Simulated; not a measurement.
# CH6InNS: a spread of methods and bases

How do the results and run time of CH6InNS respond when the settings are drawn wide?

Computed with an electronic-structure code, Gaussian basis. Level: the settings change from run to run.

## 1. The relaxed structure

The geometry comes from an earlier relaxation with PBE0-D4 in a triple-zeta def2 set; it is a stationary point, not always the lowest conformer. In takes a core potential in def2 sets; no spin-orbit term is included.

10 atoms, charge 0, spin multiplicity 1.

Atoms are counted from 1 here; the program's logs count them from 0.

Bond lengths: C1–In2 2.137 Å, C1–H5 1.091 Å, C1–H6 1.090 Å, C1–H7 1.089 Å, In2–N3 2.018 Å, In2–S4 2.397 Å, N3–H8 1.008 Å, N3–H9 1.009 Å, S4–H10 1.343 Å. Angles: In2–C1–H5 109.5°, In2–C1–H6 110.1°, In2–C1–H7 110.2°, H5–C1–H6 108.6°, H5–C1–H7 109.2°, H6–C1–H7 109.3°, C1–In2–N3 124.7°, C1–In2–S4 121.7°, N3–In2–S4 113.4°, In2–N3–H8 119.5°, In2–N3–H9 119.7°, H8–N3–H9 109.7°, In2–S4–H10 94.0°.

## 2. BHLYP/def2-SVPD

This run has charge +1, multiplicity 2, the search for lower states set to light.

Input file in.yaml:

```yaml
crystal:
  periodic: [false, false, false]
  atoms:
    - {symbol: C, position_ang: [-0.276055, 1.907231, 0.361517]}
    - {symbol: In, position_ang: [-0.065731, -0.213203, 0.204728]}
    - {symbol: N, position_ang: [0.767592, -1.173497, -1.362203]}
    - {symbol: S, position_ang: [-0.652390, -1.673642, 2.012511]}
    - {symbol: H, position_ang: [0.705931, 2.376638, 0.290039]}
    - {symbol: H, position_ang: [-0.900596, 2.281989, -0.450010]}
    - {symbol: H, position_ang: [-0.730213, 2.170331, 1.315706]}
    - {symbol: H, position_ang: [0.616667, -2.164128, -1.474735]}
    - {symbol: H, position_ang: [0.790907, -0.727721, -2.266620]}
    - {symbol: H, position_ang: [-0.256101, -2.784006, 1.369066]}
basis:
  gaussian: {orbitals: def2-SVPD}
total_charge: 1
magnetization: {spin_polarized: true, initial_magnetization: 1}
hamiltonian: {xc: {name: BHLYP}}
scf: {lower_state_search: light}
output: {forces: true}
```

On the command line:

```console
$ dft run in.yaml --threads 4 --pin off --events-out ev --progress --plain --max-ram 10444MiB
```

The log of the run, shortened:

```text
Functional definition: BHLYP
  name "BHLYP"
  cite "Becke, J. Chem. Phys. 98, 1372 (1993) doi:10.1063/1.464304"
  cite "Becke, Phys. Rev. A 38, 3098 (1988) doi:10.1103/PhysRevA.38.3098"
  cite "Lee, Yang & Parr, Phys. Rev. B 37, 785 (1988) doi:10.1103/PhysRevB.37.785"
[...]
1543 factors; integrals over basis functions are off by at most 1.2e-3 eV
[...]
mean field -18617.23981313 eV, -684.1709439142 hartree, gradient 1.9e-5 eV, S^2 0.780545; 4 other end points of the search recorded, 0 dependent functions left out
[...]
reference -18617.24002103 eV, -684.1709515543 hartree; 28, 27 occupied and 119, 120 virtual orbitals, 1543 factors
Total energy: -18617.24002103 eV, -684.1709515543 hartree
Atom 0 at    -0.276055     1.907231     0.361517 Å, force     0.083623     0.160765    -0.317331 eV/Å
Atom 1 at    -0.065731    -0.213203     0.204728 Å, force    -0.866318     1.896410     2.508430 eV/Å
Atom 2 at     0.767592    -1.173497    -1.362203 Å, force    -0.084481    -1.024906    -1.429559 eV/Å
Atom 3 at    -0.652390    -1.673642     2.012511 Å, force     0.010876    -0.244778    -0.342087 eV/Å
Atom 4 at     0.705931     2.376638     0.290039 Å, force     0.017843    -0.017580    -0.003356 eV/Å
Atom 5 at    -0.900596     2.281989    -0.450010 Å, force    -0.007425     0.009849     0.005484 eV/Å
Atom 6 at    -0.730213     2.170331     1.315706 Å, force    -0.019047    -0.171835     0.037232 eV/Å
Atom 7 at     0.616667    -2.164128    -1.474735 Å, force     0.404318    -0.496878    -0.186592 eV/Å
Atom 8 at     0.790907    -0.727721    -2.266620 Å, force     0.416247     0.074170    -0.453133 eV/Å
Atom 9 at    -0.256101    -2.784006     1.369066 Å, force     0.044364    -0.185217     0.180912 eV/Å
Dipole moment:     0.338718    -0.335823    -1.024051 e Å
```

Run time: 4.1 s. Hardware: 4 threads of Intel Xeon 6975P-C, shared host; peak memory 0.57 GiB.

Largest force 3.262 eV/Å, ⟨S²⟩ 0.781.

## 3. B3LYP5/STO-3G

in.yaml, as its differences from that of step 2:

```diff
@@ -14,7 +14,4 @@
 basis:
-  gaussian: {orbitals: def2-SVPD}
-total_charge: 1
-magnetization: {spin_polarized: true, initial_magnetization: 1}
-hamiltonian: {xc: {name: BHLYP}}
-scf: {lower_state_search: light}
+  gaussian: {orbitals: STO-3G}
+hamiltonian: {xc: {name: B3LYP5}}
 output: {forces: true}
```

Launched as before.

The log of the run, shortened:

```text
Functional definition: B3LYP5
  name "B3LYP5"
  cite "Stephens, Devlin, Chabalowski & Frisch, J. Phys. Chem. 98, 11623 (1994) doi:10.1021/j100096a001"
  cite "Becke, Phys. Rev. A 38, 3098 (1988) doi:10.1103/PhysRevA.38.3098"
  cite "Lee, Yang & Parr, Phys. Rev. B 37, 785 (1988) doi:10.1103/PhysRevB.37.785"
  cite "Vosko, Wilk & Nusair, Can. J. Phys. 58, 1200 (1980) doi:10.1139/p80-159"
[...]
685 factors; integrals over basis functions are off by at most 1.0e-4 eV
[...]
mean field -167993.04357812 eV, -6173.6304817212 hartree, gradient 1.3e-5 eV, S^2 0.000000; 0 other end points of the search recorded, 0 dependent functions left out
[...]
reference -167993.04378784 eV, -6173.6304894281 hartree; 42, 42 occupied and 10, 10 virtual orbitals, 685 factors
Total energy: -167993.04378784 eV, -6173.6304894281 hartree
Atom 0 at    -0.276055     1.907231     0.361517 Å, force     0.255172    -2.341190    -0.210586 eV/Å
Atom 1 at    -0.065731    -0.213203     0.204728 Å, force     0.727462    -0.688611    -1.089822 eV/Å
Atom 2 at     0.767592    -1.173497    -1.362203 Å, force    -1.186379     2.511224     4.363503 eV/Å
Atom 3 at    -0.652390    -1.673642     2.012511 Å, force     0.180784     1.265140    -0.702264 eV/Å
Atom 4 at     0.705931     2.376638     0.290039 Å, force     0.124694     0.328228     0.026173 eV/Å
Atom 5 at    -0.900596     2.281989    -0.450010 Å, force    -0.133969     0.310398    -0.090833 eV/Å
Atom 6 at    -0.730213     2.170331     1.315706 Å, force    -0.105958     0.330406     0.180967 eV/Å
Atom 7 at     0.616667    -2.164128    -1.474735 Å, force    -0.156683    -1.742735    -0.489547 eV/Å
Atom 8 at     0.790907    -0.727721    -2.266620 Å, force     0.130778     0.521390    -1.695430 eV/Å
Atom 9 at    -0.256101    -2.784006     1.369066 Å, force     0.164100    -0.494252    -0.292161 eV/Å
Dipole moment:    -0.025907    -0.095371    -0.343048 e Å
```

It took 0.6 s on 4 threads of Intel Xeon 6975P-C, shared host.

Largest force 5.172 eV/Å, dipole 1.71 D.

## 4. rPW86-PBE/ANO-RCC-VTZP

Set apart from the defaults: the search for lower states set to off.

in.yaml, as its differences from that of step 3:

```diff
@@ -14,4 +14,4 @@
 basis:
-  gaussian: {orbitals: STO-3G}
-hamiltonian: {xc: {name: B3LYP5}}
-output: {forces: true}
+  gaussian: {orbitals: ANO-RCC-VTZP}
+hamiltonian: {xc: {name: rPW86-PBE}}
+scf: {lower_state_search: off}
```

Launched as before.

The log of the run, shortened:

```text
Functional definition: rPW86-PBE
  name "rPW86-PBE"
  cite "Murray, Lee & Langreth, J. Chem. Theory Comput. 5, 2754 (2009) doi:10.1021/ct900365q"
  cite "Perdew, Burke & Ernzerhof, Phys. Rev. Lett. 77, 3865 (1996) doi:10.1103/PhysRevLett.77.3865"
  parent pbe
[...]
1752 factors; their error is unknown
[...]
mean field -173578.36176435 eV, -6378.8871392003 hartree, gradient 1.7e-6 eV, S^2 0.000000; 0 other end points of the search recorded, 0 dependent functions left out
reference -173578.36193987 eV, -6378.8871456506 hartree; 42, 42 occupied and 204, 204 virtual orbitals, 1752 factors
Total energy: -173578.36193987 eV, -6378.8871456506 hartree
Relativity: scalar
Checks for a lower state left out: stability, starts, cluster_reference, orbital_swaps, neighbouring_geometries, increment
```

Wall time 3.4 s (4 threads of Intel Xeon 6975P-C, shared host); peak memory 0.56 GiB.

## 5. B97/def2-SVPD

Options: charge +1, multiplicity 2, coordinates scaled by 0.92.

Input file in.yaml:

```yaml
crystal:
  periodic: [false, false, false]
  atoms:
    - {symbol: C, position_ang: [-0.253971, 1.754653, 0.332595]}
    - {symbol: In, position_ang: [-0.060473, -0.196147, 0.188350]}
    - {symbol: N, position_ang: [0.706184, -1.079618, -1.253227]}
    - {symbol: S, position_ang: [-0.600198, -1.539750, 1.851510]}
    - {symbol: H, position_ang: [0.649456, 2.186507, 0.266836]}
    - {symbol: H, position_ang: [-0.828548, 2.099430, -0.414009]}
    - {symbol: H, position_ang: [-0.671796, 1.996704, 1.210449]}
    - {symbol: H, position_ang: [0.567333, -1.990998, -1.356756]}
    - {symbol: H, position_ang: [0.727634, -0.669504, -2.085290]}
    - {symbol: H, position_ang: [-0.235613, -2.561286, 1.259541]}
basis:
  gaussian: {orbitals: def2-SVPD}
total_charge: 1
magnetization: {spin_polarized: true, initial_magnetization: 1}
hamiltonian: {xc: {name: B97}}
output: {forces: true}
```

Same command.

The log of the run, shortened:

```text
Functional definition: B97
  name "B97"
  cite "Becke, J. Chem. Phys. 107, 8554 (1997) doi:10.1063/1.475007"
[...]
      + integral(e_c_pw_opposite_spin*poly(b97_u_opposite, cos0, cos1, cos2))
1545 factors; integrals over basis functions are off by at most 1.0e-3 eV
[...]
mean field -18617.05351818 eV, -684.1640977009 hartree, gradient 2.4e-5 eV, S^2 0.762730; 3 other end points of the search recorded, 0 dependent functions left out
[...]
reference -18617.05356585 eV, -684.1640994527 hartree; 28, 27 occupied and 119, 120 virtual orbitals, 1545 factors
Total energy: -18617.05356585 eV, -684.1640994527 hartree
Atom 0 at    -0.253971     1.754653     0.332595 Å, force     0.014088    -1.062614    -0.077063 eV/Å
Atom 1 at    -0.060473    -0.196147     0.188350 Å, force    -0.783558     3.055747     1.492003 eV/Å
Atom 2 at     0.706184    -1.079618    -1.253227 Å, force     1.879691    -0.201297     0.816554 eV/Å
Atom 3 at    -0.600198    -1.539750     1.851510 Å, force    -2.402647     0.579794     5.042456 eV/Å
Atom 4 at     0.649456     2.186507     0.266836 Å, force     3.841412     1.898149    -0.288252 eV/Å
Atom 5 at    -0.828548     2.099430    -0.414009 Å, force    -2.441690     1.560583    -3.167241 eV/Å
Atom 6 at    -0.671796     1.996704     1.210449 Å, force    -1.799264     1.097524     3.747078 eV/Å
Atom 7 at     0.567333    -1.990998    -1.356756 Å, force    -0.347816    -5.574076    -0.803940 eV/Å
Atom 8 at     0.727634    -0.669504    -2.085290 Å, force     0.680791     2.419942    -5.046894 eV/Å
Atom 9 at    -0.235613    -2.561286     1.259541 Å, force     1.358994    -3.773752    -1.714700 eV/Å
Dipole moment:     0.096418    -0.433295    -0.437611 e Å
```

Wall time 10 s (4 threads of Intel Xeon 6975P-C, shared host); peak memory 0.71 GiB.

Largest force 5.642 eV/Å, ⟨S²⟩ 0.763.

## 6. HSE06/def2-SVP

Options: coordinates scaled by 0.92, a point charge of 0.50 e beside it, high accuracy.

in.yaml, as its differences from that of step 5:

```diff
@@ -14,6 +14,5 @@
 basis:
-  gaussian: {orbitals: def2-SVPD}
-total_charge: 1
-magnetization: {spin_polarized: true, initial_magnetization: 1}
-hamiltonian: {xc: {name: B97}}
+  gaussian: {orbitals: def2-SVP, point_charges: [{charge: 0.50, position_ang: [3.977, 0.188, -0.547]}]}
+hamiltonian: {xc: {name: HSE06}}
+accuracy: high
 output: {forces: true}
```

Launched as before.

The log of the run, shortened:

```text
Functional definition: HSE06
  name "HSE06"
  cite "Heyd, Scuseria & Ernzerhof, J. Chem. Phys. 118, 8207 (2003) doi:10.1063/1.1564060"
  cite "Krukau, Vydrov, Izmaylov & Scuseria, J. Chem. Phys. 125, 224106 (2006) doi:10.1063/1.2404663"
  cite "Heyd & Scuseria, J. Chem. Phys. 120, 7274 (2004) doi:10.1063/1.1668634"
  cite "Ernzerhof & Perdew, J. Chem. Phys. 109, 3313 (1998) doi:10.1063/1.476928"
  cite "Perdew, Burke & Ernzerhof, Phys. Rev. Lett. 77, 3865 (1996) doi:10.1103/PhysRevLett.77.3865"
  parent pbe
[...]
  # The whole range is PBE's own exchange, as in plane waves. The composition of these papers is wPBEh.
[...]
2449 factors; integrals over basis functions are off by at most 7.3e-9 eV
108 factors; integrals over basis functions are off by at most 1.3e-9 eV
[...]
Atom 0 at    -0.253971     1.754653     0.332595 Å, force     0.122143    -1.107738    -0.085719 eV/Å
Atom 1 at    -0.060473    -0.196147     0.188350 Å, force    -0.998698     1.238030     1.108164 eV/Å
Atom 2 at     0.706184    -1.079618    -1.253227 Å, force     2.623933     0.554593     1.275445 eV/Å
Atom 3 at    -0.600198    -1.539750     1.851510 Å, force    -2.025192     1.143369     4.660895 eV/Å
Atom 4 at     0.649456     2.186507     0.266836 Å, force     3.804226     2.027544    -0.262516 eV/Å
Atom 5 at    -0.828548     2.099430    -0.414009 Å, force    -2.452468     1.594522    -3.173162 eV/Å
Atom 6 at    -0.671796     1.996704     1.210449 Å, force    -1.790917     1.153134     3.766506 eV/Å
Atom 7 at     0.567333    -1.990998    -1.356756 Å, force    -0.593727    -5.277378    -0.615635 eV/Å
Atom 8 at     0.727634    -0.669504    -2.085290 Å, force     0.226860     2.284577    -4.805020 eV/Å
Atom 9 at    -0.235613    -2.561286     1.259541 Å, force     1.154300    -3.538848    -1.850187 eV/Å
Dipole moment:    -0.150451     0.064313    -0.422179 e Å
```

Wall time 2.8 s (4 threads of Intel Xeon 6975P-C, shared host); peak memory 0.48 GiB.

Largest force 5.346 eV/Å, dipole 2.17 D.

## 7. wB97/ANO-RCC-VTZP

Options: atoms shaken by 0.03 Å.

Input file in.yaml:

```yaml
crystal:
  periodic: [false, false, false]
  atoms:
    - {symbol: C, position_ang: [-0.302683, 1.880910, 0.353806]}
    - {symbol: In, position_ang: [-0.051298, -0.205892, 0.171031]}
    - {symbol: N, position_ang: [0.788050, -1.206643, -1.323787]}
    - {symbol: S, position_ang: [-0.663511, -1.680039, 2.003785]}
    - {symbol: H, position_ang: [0.677621, 2.310645, 0.299911]}
    - {symbol: H, position_ang: [-0.927202, 2.252128, -0.525768]}
    - {symbol: H, position_ang: [-0.714154, 2.142665, 1.310848]}
    - {symbol: H, position_ang: [0.591919, -2.108923, -1.495788]}
    - {symbol: H, position_ang: [0.751617, -0.727754, -2.298127]}
    - {symbol: H, position_ang: [-0.260155, -2.788830, 1.361122]}
basis:
  gaussian: {orbitals: ANO-RCC-VTZP}
hamiltonian: {xc: {name: wB97}}
```

Launched as before.

The log of the run, shortened:

```text
Functional definition: wB97
  name "wB97"
  cite "Chai & Head-Gordon, J. Chem. Phys. 128, 084106 (2008) doi:10.1063/1.2834918"
  cite "Becke, J. Chem. Phys. 107, 8554 (1997) doi:10.1063/1.475007"
[...]
  # The coefficients of nought are those of the uniform gas.
[...]
      + integral(e_c_pw_opposite_spin*poly(b97_u_opposite, 1, cos1, cos2, cos3, cos4))
1752 factors; their error is unknown
564 factors; integrals over basis functions are off by at most 5.4e-5 eV
[...]
mean field -173536.47145021 eV, -6377.3476985500 hartree, gradient 2.2e-5 eV, S^2 0.000000; 0 other end points of the search recorded, 0 dependent functions left out
reference -173536.47143084 eV, -6377.3476978382 hartree; 42, 42 occupied and 204, 204 virtual orbitals, 1752 factors
Total energy: -173536.47143084 eV, -6377.3476978382 hartree
Relativity: scalar
```

It took 8 s on 4 threads of Intel Xeon 6975P-C, shared host; peak memory 0.89 GiB.

## 8. r2SCAN/ANO-RCC-VTZP

Set apart from the defaults: charge -1, multiplicity 2, restricted open-shell orbitals, high accuracy.

Input file in.yaml:

```yaml
crystal:
  periodic: [false, false, false]
  atoms:
    - {symbol: C, position_ang: [-0.276055, 1.907231, 0.361517]}
    - {symbol: In, position_ang: [-0.065731, -0.213203, 0.204728]}
    - {symbol: N, position_ang: [0.767592, -1.173497, -1.362203]}
    - {symbol: S, position_ang: [-0.652390, -1.673642, 2.012511]}
    - {symbol: H, position_ang: [0.705931, 2.376638, 0.290039]}
    - {symbol: H, position_ang: [-0.900596, 2.281989, -0.450010]}
    - {symbol: H, position_ang: [-0.730213, 2.170331, 1.315706]}
    - {symbol: H, position_ang: [0.616667, -2.164128, -1.474735]}
    - {symbol: H, position_ang: [0.790907, -0.727721, -2.266620]}
    - {symbol: H, position_ang: [-0.256101, -2.784006, 1.369066]}
basis:
  gaussian: {orbitals: ANO-RCC-VTZP}
total_charge: -1
magnetization: {spin_polarized: false, initial_magnetization: 1}
hamiltonian: {xc: {name: r2SCAN}}
accuracy: high
output: {forces: true}
```

Launched as before.

The log of the run, shortened:

```text
Functional definition: r2SCAN
  name "r2SCAN"
  cite "Furness, Kaplan, Ning, Perdew & Sun, J. Phys. Chem. Lett. 11, 8208 (2020) doi:10.1021/acs.jpclett.0c02405"
  cite "Furness, Kaplan, Ning, Perdew & Sun, J. Phys. Chem. Lett. 11, 9248 (2020) doi:10.1021/acs.jpclett.0c03077"
  parent r2scan
[...]
4681 factors; integrals over basis functions are off by at most 5.0e-9 eV
[...]
mean field -173519.86392537 eV, -6376.7373832691 hartree, gradient 4.2e-8 eV, S^2 0.750000; 9 other end points of the search recorded, 0 dependent functions left out
[...]
reference -173519.86395420 eV, -6376.7373843286 hartree; 43, 42 occupied and 203, 204 virtual orbitals, 4681 factors
Total energy: -173519.86395420 eV, -6376.7373843286 hartree
Relativity: scalar
Atom 0 at    -0.276055     1.907231     0.361517 Å, force     0.080669     0.475762     0.188232 eV/Å
Atom 1 at    -0.065731    -0.213203     0.204728 Å, force    -0.492296     0.170860    -0.625333 eV/Å
Atom 2 at     0.767592    -1.173497    -1.362203 Å, force     0.558188    -0.174442    -0.028435 eV/Å
Atom 3 at    -0.652390    -1.673642     2.012511 Å, force    -0.129046    -0.398243     0.846298 eV/Å
Atom 4 at     0.705931     2.376638     0.290039 Å, force     0.152577     0.144367    -0.013588 eV/Å
Atom 5 at    -0.900596     2.281989    -0.450010 Å, force    -0.031558    -0.068783    -0.067020 eV/Å
Atom 6 at    -0.730213     2.170331     1.315706 Å, force    -0.062457     0.091591     0.122922 eV/Å
Atom 7 at     0.616667    -2.164128    -1.474735 Å, force    -0.070791    -0.264403    -0.067154 eV/Å
Atom 8 at     0.790907    -0.727721    -2.266620 Å, force    -0.044238     0.134153    -0.270644 eV/Å
Atom 9 at    -0.256101    -2.784006     1.369066 Å, force     0.038951    -0.110861    -0.085278 eV/Å
Dipole moment:     0.016734    -0.095901     0.381870 e Å
```

It took 2.8 min on 4 threads of Intel Xeon 6975P-C, shared host; peak memory 2.7 GiB.

Largest force 0.944 eV/Å.

## 9. CCSD(T)/def2-mTZVP

Options: unrestricted orbitals, finite nuclei.

in.yaml, as its differences from that of step 8:

```diff
@@ -14,7 +14,5 @@
 basis:
-  gaussian: {orbitals: ANO-RCC-VTZP}
-total_charge: -1
-magnetization: {spin_polarized: false, initial_magnetization: 1}
-hamiltonian: {xc: {name: r2SCAN}}
-accuracy: high
-output: {forces: true}
+  gaussian: {orbitals: def2-mTZVP, nuclear_model: gaussian}
+magnetization: {spin_polarized: true, initial_magnetization: 0}
+hamiltonian: {xc: {name: HF}}
+correlation: {method: ccsd_t}
```

Same command.

The log of the run, shortened:

```text
Functional definition: HF
  name "HF"
  cite "Fock, Z. Phys. 61, 126 (1930) doi:10.1007/BF01340294"
  parent pbe
[...]
1175 factors; integrals over basis functions are off by at most 1.1e-3 eV
[...]
mean field -18574.84077537 eV, -682.6128080154 hartree, gradient 2.7e-6 eV, S^2 0.000000; 0 other end points of the search recorded, 0 dependent functions left out
11 core orbitals not correlated: weight in the atoms' cores, before any rotation towards them, 1.000 or more for the frozen orbitals, at most 0.000 for the correlated occupied ones
reference -18574.84077537 eV, -682.6128080154 hartree; 17, 17 occupied and 86, 86 virtual orbitals, 1175 factors
second order -15.40008824 eV of doubles, -0.00000000 eV of singles
cycle   1  -15.99046986 eV  change   -5.9e-1 eV  update   1.0e-1
[...]
cycle   9  -16.56938163 eV  change   -1.7e-5 eV  update   3.8e-5
perturbative correction -0.55553181 eV, -0.0204154175 hartree
Total energy: -18591.96568881 eV, -683.2421369767 hartree
```

Run time: 13 s. Hardware: 4 threads of Intel Xeon 6975P-C, shared host; peak memory 1.4 GiB.

⟨S²⟩ 0.000, T1 0.013.

## 10. B97/def2-TZVPD

Set apart from the defaults: unrestricted orbitals, a grid of angular degree 23.

in.yaml, as its differences from that of step 9:

```diff
@@ -14,5 +14,4 @@
 basis:
-  gaussian: {orbitals: def2-mTZVP, nuclear_model: gaussian}
+  gaussian: {orbitals: def2-TZVPD, final_grid: {core_spheres: 8, valence_spheres: 7, degree: 23}}
 magnetization: {spin_polarized: true, initial_magnetization: 0}
-hamiltonian: {xc: {name: HF}}
-correlation: {method: ccsd_t}
+hamiltonian: {xc: {name: B97}}
```

Same command.

The log of the run, shortened:

```text
Functional definition: B97
  name "B97"
  cite "Becke, J. Chem. Phys. 107, 8554 (1997) doi:10.1063/1.475007"
[...]
      + integral(e_c_pw_opposite_spin*poly(b97_u_opposite, cos0, cos1, cos2))
1461 factors; their error is unknown
[...]
mean field -18635.23655168 eV, -684.8323118573 hartree, gradient 3.1e-5 eV, S^2 0.000000; 0 other end points of the search recorded, 0 dependent functions left out
reference -18635.23659416 eV, -684.8323134185 hartree; 28, 28 occupied and 202, 202 virtual orbitals, 1461 factors
Total energy: -18635.23659416 eV, -684.8323134185 hartree
```

Wall time 2.7 s (4 threads of Intel Xeon 6975P-C, shared host); peak memory 0.82 GiB.

⟨S²⟩ 0.000.

## 11. The runs in one table

```csv
level,charge,multiplicity,geometry,functions,energy (eV),time
BHLYP/def2-SVPD,1,2,relaxed,147,-18617.240,4.1 s
B3LYP5/STO-3G,0,1,relaxed,52,-167993.044,0.6 s
rPW86-PBE/ANO-RCC-VTZP,0,1,relaxed,246,-173578.362,3.4 s
B97/def2-SVPD,1,2,scaled,147,-18617.054,10 s
HSE06/def2-SVP,0,1,"scaled, point charge",102,-18620.166,2.8 s
wB97/ANO-RCC-VTZP,0,1,shaken,246,-173536.471,8 s
r2SCAN/ANO-RCC-VTZP,-1,2,relaxed,246,-173519.864,2.8 min
CCSD(T)/def2-mTZVP,0,1,relaxed,114,-18591.966,13 s
B97/def2-TZVPD,0,1,relaxed,230,-18635.237,2.7 s
```

## 12. Outcome

| quantity | value |
| --- | --- |
| runs | 9 |
| quickest | B3LYP5/STO-3G, 0.6 s |
| slowest | r2SCAN/ANO-RCC-VTZP, 2.8 min |
| spread of total energies, same state and geometry | 154986.4 eV |

What this shows: Run time spans a factor of 282, from B3LYP5/STO-3G to r2SCAN/ANO-RCC-VTZP. The jobs differ in tasks and options as well as level. Total energies at one charge and spin differ by 154986 eV between levels, so only differences within one level mean anything. Some of these runs are scalar-relativistic and others not, which shifts the totals of all-electron atoms past neon by several eV an atom and more; core potentials, where a basis has them, take the core out of the total altogether. At the PBE0-D4/def2-TZVP geometry and in the same state, the sound runs without point charges leave forces up to 5.17 eV/Å (B3LYP5/STO-3G).
